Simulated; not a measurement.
# GeH₃ (doublet): relaxing a cheap start

Where does this start of GeH₃ (doublet) end when it is relaxed?

Method: UKS PBE0/def2-SVP; program: unnamed code, Gaussian basis.

### Step 1. The starting structure

4 atoms, charge 0, spin multiplicity 2.

Atoms are counted from 1 here; the program's logs count them from 0.

Bond lengths: Ge1–H2 1.483 Å, Ge1–H3 1.483 Å, Ge1–H4 1.483 Å. Angles: H2–Ge1–H3 109.4°, H2–Ge1–H4 109.5°, H3–Ge1–H4 109.6°.

The start is a generated structure. Sticks and bond lists go by distance. No spin-orbit coupling is included. 

### Step 2. Relaxation

File in.yaml:

```yaml
crystal:
  periodic: [false, false, false]
  atoms:
    - {symbol: Ge, position_ang: [0.000940, 0.001100, -0.000500]}
    - {symbol: H, position_ang: [-1.196370, -0.029480, 0.873190]}
    - {symbol: H, position_ang: [-0.318470, -0.647540, -1.294790]}
    - {symbol: H, position_ang: [0.405270, 1.407960, -0.235770]}
basis:
  gaussian: {orbitals: def2-SVP}
magnetization: {spin_polarized: true, initial_magnetization: 1}
hamiltonian: {xc: pbe0}
relax: {f_tol: 0.01, max_steps: 150}
```

On the command line:

```console
$ dft run in.yaml --threads 1 --pin off --events-out ev --progress --plain --max-ram 16896MiB --backend cuda --devices 0, --max-vram 18GiB
```

What it wrote, cut to the lines that bear on the results:

```text
Functional definition: PBE0
  name "PBE0"
  cite "Adamo & Barone, J. Chem. Phys. 110, 6158 (1999) doi:10.1063/1.478522"
  cite "Perdew, Burke & Ernzerhof, Phys. Rev. Lett. 77, 3865 (1996) doi:10.1103/PhysRevLett.77.3865"
  parent pbe
[...]
509 factors; integrals over basis functions are off by at most 2.4e-4 eV
[...]
mean field -56551.06512690 eV, -2078.2133117249 hartree, gradient 7.0e-5 eV, S^2 0.751817; 0 other end points of the search recorded, 0 dependent functions left out
[...]
reference -56551.06514787 eV, -2078.2133124954 hartree; 18, 17 occupied and 29, 30 virtual orbitals, 509 factors
relax step   1: F+E_penalty+E_count = -56551.06512690 eV  Δ(F+E_penalty+E_count) = +0.000e0 eV  max|allowed force component| = 1.073e0 eV/Å  Δτ_max = 0.0000 Å  (21 SCF iters, accepted)
[...]
relax step   3: F+E_penalty+E_count = -56551.16575446 eV  Δ(F+E_penalty+E_count) = +1.789e-3 eV  max|allowed force component| = 2.499e-1 eV/Å  Δτ_max = 0.0673 Å  (24 SCF iters, rejected (line search))
[...]
relax step   4: F+E_penalty+E_count = -56551.17305122 eV  Δ(F+E_penalty+E_count) = -5.508e-3 eV  max|allowed force component| = 3.939e-3 eV/Å  Δτ_max = 0.0296 Å  (25 SCF iters, accepted)
509 factors; integrals over basis functions are off by at most 2.8e-4 eV
[...]
mean field -56551.17305122 eV, -2078.2172778705 hartree, gradient 2.4e-5 eV, S^2 0.751825; 1 other end points of the search recorded, 0 dependent functions left out
[...]
reference -56551.17307217 eV, -2078.2172786405 hartree; 18, 17 occupied and 29, 30 virtual orbitals, 509 factors
Total energy: -56551.17307217 eV, -2078.2172786405 hartree
Atom 0 at    -0.013018     0.009446    -0.008051 Å, force     0.002250    -0.001386     0.001254 eV/Å
Atom 1 at    -1.233916    -0.045870     0.932202 Å, force     0.001921     0.001388    -0.003939 eV/Å
Atom 2 at    -0.310388    -0.694669    -1.347284 Å, force    -0.000861     0.003445     0.003080 eV/Å
Atom 3 at     0.448692     1.463133    -0.234737 Å, force    -0.003310    -0.003447    -0.000396 eV/Å
Dipole moment:    -0.001482     0.000975    -0.000877 e Å
```

Wall time 3.7 s (1 × NVIDIA H100 80GB HBM3 with 1 thread of AMD EPYC 7R13 (Zen 3), shared host); peak host memory 1.5 GiB.

Step by step: (the energy doesn't fall at every step)

| step | energy from step 1 (eV) | largest force component (eV/Å) |
| --- | --- | --- |
| 1 | 0.0000 | 1.0725 |
| 2 | -0.1024 | 0.2093 |
| 3 | -0.1006 | 0.2499 |
| 4 | -0.1079 | 0.0039 |

Bonds that changed most:

| bond | before (Å) | after (Å) | change (Å) |
| --- | --- | --- | --- |
| Ge1–H2 | 1.483 | 1.542 | +0.059 |
| Ge1–H3 | 1.483 | 1.542 | +0.059 |
| Ge1–H4 | 1.483 | 1.542 | +0.059 |

Mulliken charges at the end point, from the report:

| atom | value (e) |
| --- | --- |
| Ge1 | 0.12 |
| H2 | -0.04 |
| H3 | -0.04 |
| H4 | -0.04 |

At the end: Bond lengths: Ge1–H2 1.542 Å, Ge1–H3 1.542 Å, Ge1–H4 1.542 Å. Angles: H2–Ge1–H3 111.1°, H2–Ge1–H4 111.1°, H3–Ge1–H4 111.1°.

### Step 3. Summary of results

| quantity | value |
| --- | --- |
| steps | 4 |
| energy gained | 0.108 eV |
| shift from the start (rms) | 0.062 Å |
| total energy | -56551.1731 eV |
| dipole moment | 0.01 D |
| ⟨S²⟩ | 0.752 |

In words: The bonds of the start are those of the end. Ge1–H2 went from 1.483 to 1.542 Å. No vibrations were run, so this is a stationary point, not a proven minimum, and this spin need not be the ground state's.
